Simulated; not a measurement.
# CH7AlGeS: single points with varied inputs, part 2 of 2

Gaussian basis; the settings change from run to run. The steps go on from the part before.

### Step 8. PBE/cc-pVTZ-DK

Set apart from the defaults: D4 dispersion, relativity set to scalar.

The input, in.yaml:

```yaml
crystal:
  periodic: [false, false, false]
  atoms:
    - {symbol: C, position_ang: [-1.619553, 0.550544, 0.004750]}
    - {symbol: Al, position_ang: [-0.894997, -0.953334, 1.008544]}
    - {symbol: S, position_ang: [1.214137, -1.502979, 0.861375]}
    - {symbol: Ge, position_ang: [1.958972, 0.031296, -0.565590]}
    - {symbol: H, position_ang: [-2.689550, 0.675188, 0.189010]}
    - {symbol: H, position_ang: [-1.121960, 1.487595, 0.274267]}
    - {symbol: H, position_ang: [-1.478230, 0.417431, -1.072554]}
    - {symbol: H, position_ang: [-1.745205, -1.869627, 1.979443]}
    - {symbol: H, position_ang: [1.747774, 1.444399, 0.002102]}
    - {symbol: H, position_ang: [3.457678, -0.245390, -0.743731]}
    - {symbol: H, position_ang: [1.236234, -0.092023, -1.916916]}
basis:
  gaussian: {orbitals: cc-pVTZ-DK}
hamiltonian: {xc: {name: PBE}, dispersion: d4, pseudopotentials: {relativity: scalar}}
output: {forces: true}
```

Run with:

```
$ dft run in.yaml --threads 4 --pin off --events-out ev --progress --plain --max-ram 10444MiB
```

The log of the run:

```text
Functional definition: PBE
  name "PBE"
  cite "Perdew, Burke & Ernzerhof, Phys. Rev. Lett. 77, 3865 (1996) doi:10.1103/PhysRevLett.77.3865"
  parent pbe
  parameter kappa = 0.804
  parameter beta = 0.06672455060314922
  exchange = pbe_x(kappa = kappa, mu = beta*pi^2/3)
  correlation = pbe_c(beta = beta)
1498 factors; their error is unknown
mean field evaluation 1: about -75711.4560 eV, gradient 6.8e1 eV
mean field evaluation 2: about -75695.5794 eV, gradient 9.2e1 eV
mean field evaluation 4: about -75721.8508 eV, gradient 7.5e0 eV
mean field evaluation 8: about -75722.0054 eV, gradient 1.2e-1 eV
mean field evaluation 16: about -75721.9754 eV, gradient 2.8e-4 eV
mean field -75721.97539380 eV, -2782.7312695240 hartree, gradient 3.3e-5 eV, S^2 0.000000; 0 other end points of the search recorded, 0 dependent functions left out
the calculation of the forces begins
reference -75721.97544399 eV, -2782.7312713681 hartree; 37, 37 occupied and 202, 202 virtual orbitals, 1498 factors
Total energy: -75722.23976755 eV, -2782.7409850799 hartree
Relativity: scalar
Atom 0 at    -1.619553     0.550544     0.004750 Å, force    -0.014468    -0.000019     0.002667 eV/Å
Atom 1 at    -0.894997    -0.953334     1.008544 Å, force    -0.098601    -0.000494     0.026846 eV/Å
Atom 2 at     1.214137    -1.502979     0.861375 Å, force     0.172774    -0.270132     0.168507 eV/Å
Atom 3 at     1.958972     0.031296    -0.565590 Å, force     0.072225     0.165046    -0.151020 eV/Å
Atom 4 at    -2.689550     0.675188     0.189010 Å, force    -0.198089     0.027421     0.031158 eV/Å
Atom 5 at    -1.121960     1.487595     0.274267 Å, force     0.091149     0.170949     0.041821 eV/Å
Atom 6 at    -1.478230     0.417431    -1.072554 Å, force     0.028503    -0.017009    -0.194756 eV/Å
Atom 7 at    -1.745205    -1.869627     1.979443 Å, force    -0.068992    -0.101424     0.100290 eV/Å
Atom 8 at     1.747774     1.444399     0.002102 Å, force    -0.003845     0.038286     0.012405 eV/Å
Atom 9 at     3.457678    -0.245390    -0.743731 Å, force     0.037388    -0.011453    -0.000763 eV/Å
Atom 10 at     1.236234    -0.092023    -1.916916 Å, force    -0.018043    -0.001170    -0.037156 eV/Å
Dipole moment:    -0.121041     0.293023    -0.200068 e Å
```

It took 3.2 s on 4 threads, shared host.

Largest force 0.362 eV/Å, dipole 1.80 D.

### Step 9. B2PLYP/def2-TZVP

Changes to in.yaml since step 8:

```diff
@@ -15,4 +15,4 @@
 basis:
-  gaussian: {orbitals: cc-pVTZ-DK}
-hamiltonian: {xc: {name: PBE}, dispersion: d4, pseudopotentials: {relativity: scalar}}
+  gaussian: {orbitals: def2-TZVP}
+hamiltonian: {xc: {name: B2PLYP}}
 output: {forces: true}
```

Launched as before.

The log of the run:

```text
Functional definition: B2PLYP
  name "B2PLYP"
  cite "Grimme, J. Chem. Phys. 124, 034108 (2006) doi:10.1063/1.2148954"
  cite "Becke, Phys. Rev. A 38, 3098 (1988) doi:10.1103/PhysRevA.38.3098"
  cite "Lee, Yang & Parr, Phys. Rev. B 37, 785 (1988) doi:10.1103/PhysRevB.37.785"
  parameter a = 0.53
  parameter c = 0.27
  exchange = (1 - a)*b88_x + a*exact_x
  correlation = (1 - c)*lyp_c + c*(mp2_os + mp2_ss)
1315 factors; integrals over basis functions are off by at most 1.4e-3 eV
mean field evaluation 1: about -75075.8947 eV, gradient 4.4e1 eV
mean field evaluation 2: about -75076.0009 eV, gradient 4.4e1 eV
mean field evaluation 4: about -75080.2408 eV, gradient 2.2e0 eV
mean field evaluation 8: about -75080.2560 eV, gradient 4.5e-2 eV
mean field evaluation 16: about -75080.2560 eV, gradient 1.9e-5 eV
mean field -75080.25600666 eV, -2759.1485170193 hartree, gradient 5.0e-6 eV, S^2 0.000000; 0 other end points of the search recorded, 0 dependent functions left out
20 core orbitals not correlated: weight in the atoms' cores, before any rotation towards them, 1.000 or more for the frozen orbitals, at most 0.000 for the correlated occupied ones
reference -75080.25620200 eV, -2759.1485241982 hartree; 17, 17 occupied and 158, 158 virtual orbitals, 1315 factors
second order -22.51363333 eV of doubles, -0.00000000 eV of singles
the calculation of the forces begins
Total energy: -75086.33488300 eV, -2759.3719116047 hartree
Atom 0 at    -1.619553     0.550544     0.004750 Å, force    -0.055937     0.083697    -0.052542 eV/Å
Atom 1 at    -0.894997    -0.953334     1.008544 Å, force    -0.123079    -0.126195     0.134010 eV/Å
Atom 2 at     1.214137    -1.502979     0.861375 Å, force     0.024031    -0.101109     0.075185 eV/Å
Atom 3 at     1.958972     0.031296    -0.565590 Å, force     0.118144     0.126784    -0.133137 eV/Å
Atom 4 at    -2.689550     0.675188     0.189010 Å, force     0.051451     0.004185    -0.016628 eV/Å
Atom 5 at    -1.121960     1.487595     0.274267 Å, force    -0.037691    -0.041397    -0.017298 eV/Å
Atom 6 at    -1.478230     0.417431    -1.072554 Å, force    -0.019099     0.015519     0.054139 eV/Å
Atom 7 at    -1.745205    -1.869627     1.979443 Å, force     0.048717     0.068400    -0.068454 eV/Å
Atom 8 at     1.747774     1.444399     0.002102 Å, force     0.016522    -0.060275    -0.033410 eV/Å
Atom 9 at     3.457678    -0.245390    -0.743731 Å, force    -0.062454     0.018546     0.001838 eV/Å
Atom 10 at     1.236234    -0.092023    -1.916916 Å, force     0.039396     0.011845     0.056297 eV/Å
Dipole moment:    -0.129177     0.285050    -0.191375 e Å
```

Wall time 7.5 s (4 threads, shared host); peak memory 0.66 GiB.

Largest force 0.221 eV/Å, dipole 1.76 D.

### Step 10. wPBEh/cc-pVDZ

Options: density fitting with def2-universal-jkfit.

Changes to in.yaml since step 9:

```diff
@@ -15,4 +15,3 @@
 basis:
-  gaussian: {orbitals: def2-TZVP}
-hamiltonian: {xc: {name: B2PLYP}}
-output: {forces: true}
+  gaussian: {orbitals: cc-pVDZ, fitting: {mean_field: def2-universal-jkfit}}
+hamiltonian: {xc: {name: wPBEh}}
```

Same command.

The log of the run:

```text
Functional definition: wPBEh
  name "wPBEh"
  cite "Heyd, Scuseria & Ernzerhof, J. Chem. Phys. 118, 8207 (2003) doi:10.1063/1.1564060"
  cite "Krukau, Vydrov, Izmaylov & Scuseria, J. Chem. Phys. 125, 224106 (2006) doi:10.1063/1.2404663"
  cite "Heyd & Scuseria, J. Chem. Phys. 120, 7274 (2004) doi:10.1063/1.1668634"
  cite "Ernzerhof & Perdew, J. Chem. Phys. 109, 3313 (1998) doi:10.1063/1.476928"
  cite "Perdew, Burke & Ernzerhof, Phys. Rev. Lett. 77, 3865 (1996) doi:10.1103/PhysRevLett.77.3865"
  parent pbe
  parameter a = 0.25
  parameter omega = 0.11/bohr
  exchange = wpbe_x - a*pbe_x_sr(omega) + a*exact_x_sr(omega)
  correlation = pbe_c
723 factors; integrals over basis functions are off by at most 3.7e-1 eV
723 factors; integrals over basis functions are off by at most 1.8e-7 eV
mean field evaluation 1: about -75082.1554 eV, gradient 4.7e1 eV
mean field evaluation 2: about -75078.9170 eV, gradient 5.5e1 eV
mean field evaluation 4: about -75087.7641 eV, gradient 2.1e0 eV
mean field evaluation 8: about -75087.7841 eV, gradient 1.3e-2 eV
mean field -75087.78406870 eV, -2759.4251681968 hartree, gradient 3.5e-5 eV, S^2 0.000000; 0 other end points of the search recorded, 0 dependent functions left out
reference -75087.78411536 eV, -2759.4251699114 hartree; 37, 37 occupied and 75, 75 virtual orbitals, 723 factors
Total energy: -75087.78411536 eV, -2759.4251699114 hartree
```

Wall time 1.8 s (4 threads, shared host).

### Step 11. All runs side by side

```tsv
level	charge	multiplicity	geometry	functions	energy (eV)	time
revPBE0/pcseg-2	0	1	shaken	239	-75093.315	3 s
SPW92/def2-SVPD	0	1	relaxed	165	-74926.563	0.75 s
wB97X/aug-cc-pVTZ	0	1	relaxed	366	-75106.469	20 s
BLYP/def2-SVPD	0	1	shaken	165	-75088.995	1.8 s
MP2/x2c-TZVPPall	0	1	relaxed	261	-75666.227	12 s
wB97/def2-mTZVP	-1	2	relaxed	120	-75106.536	23 s
PBE/cc-pVTZ-DK	0	1	relaxed	239	-75722.240	3.2 s
B2PLYP/def2-TZVP	0	1	relaxed	195	-75086.335	7.5 s
wPBEh/cc-pVDZ	0	1	relaxed	112	-75087.784	1.8 s
```

### Step 12. Outcome

What follows sums up all 2 parts.

| quantity | value |
| --- | --- |
| runs | 9 |
| quickest | SPW92/def2-SVPD, 0.75 s |
| slowest | wB97/def2-mTZVP, 23 s |
| spread of total energies, same state and geometry | 795.7 eV |
| dipole, same state and geometry | 1.74 to 1.93 D |

What this shows: Run time spans a factor of 31, from SPW92/def2-SVPD to wB97/def2-mTZVP. The jobs differ in tasks and options as well as level. The totals spread over 796 eV; they can't be compared across methods or bases. Some of these runs are scalar-relativistic and others not, which shifts the totals of all-electron atoms past neon by eV; core potentials, where a basis has them, take the core out of the total altogether. At the PBE0-D4/def2-TZVP geometry and in the same state, runs without warnings or point charges leave forces up to 0.68 eV/Å (SPW92/def2-SVPD), against 14.0 eV/Å where the atoms were moved. At that geometry and state the dipole changes by 11 % between the lowest and highest value.
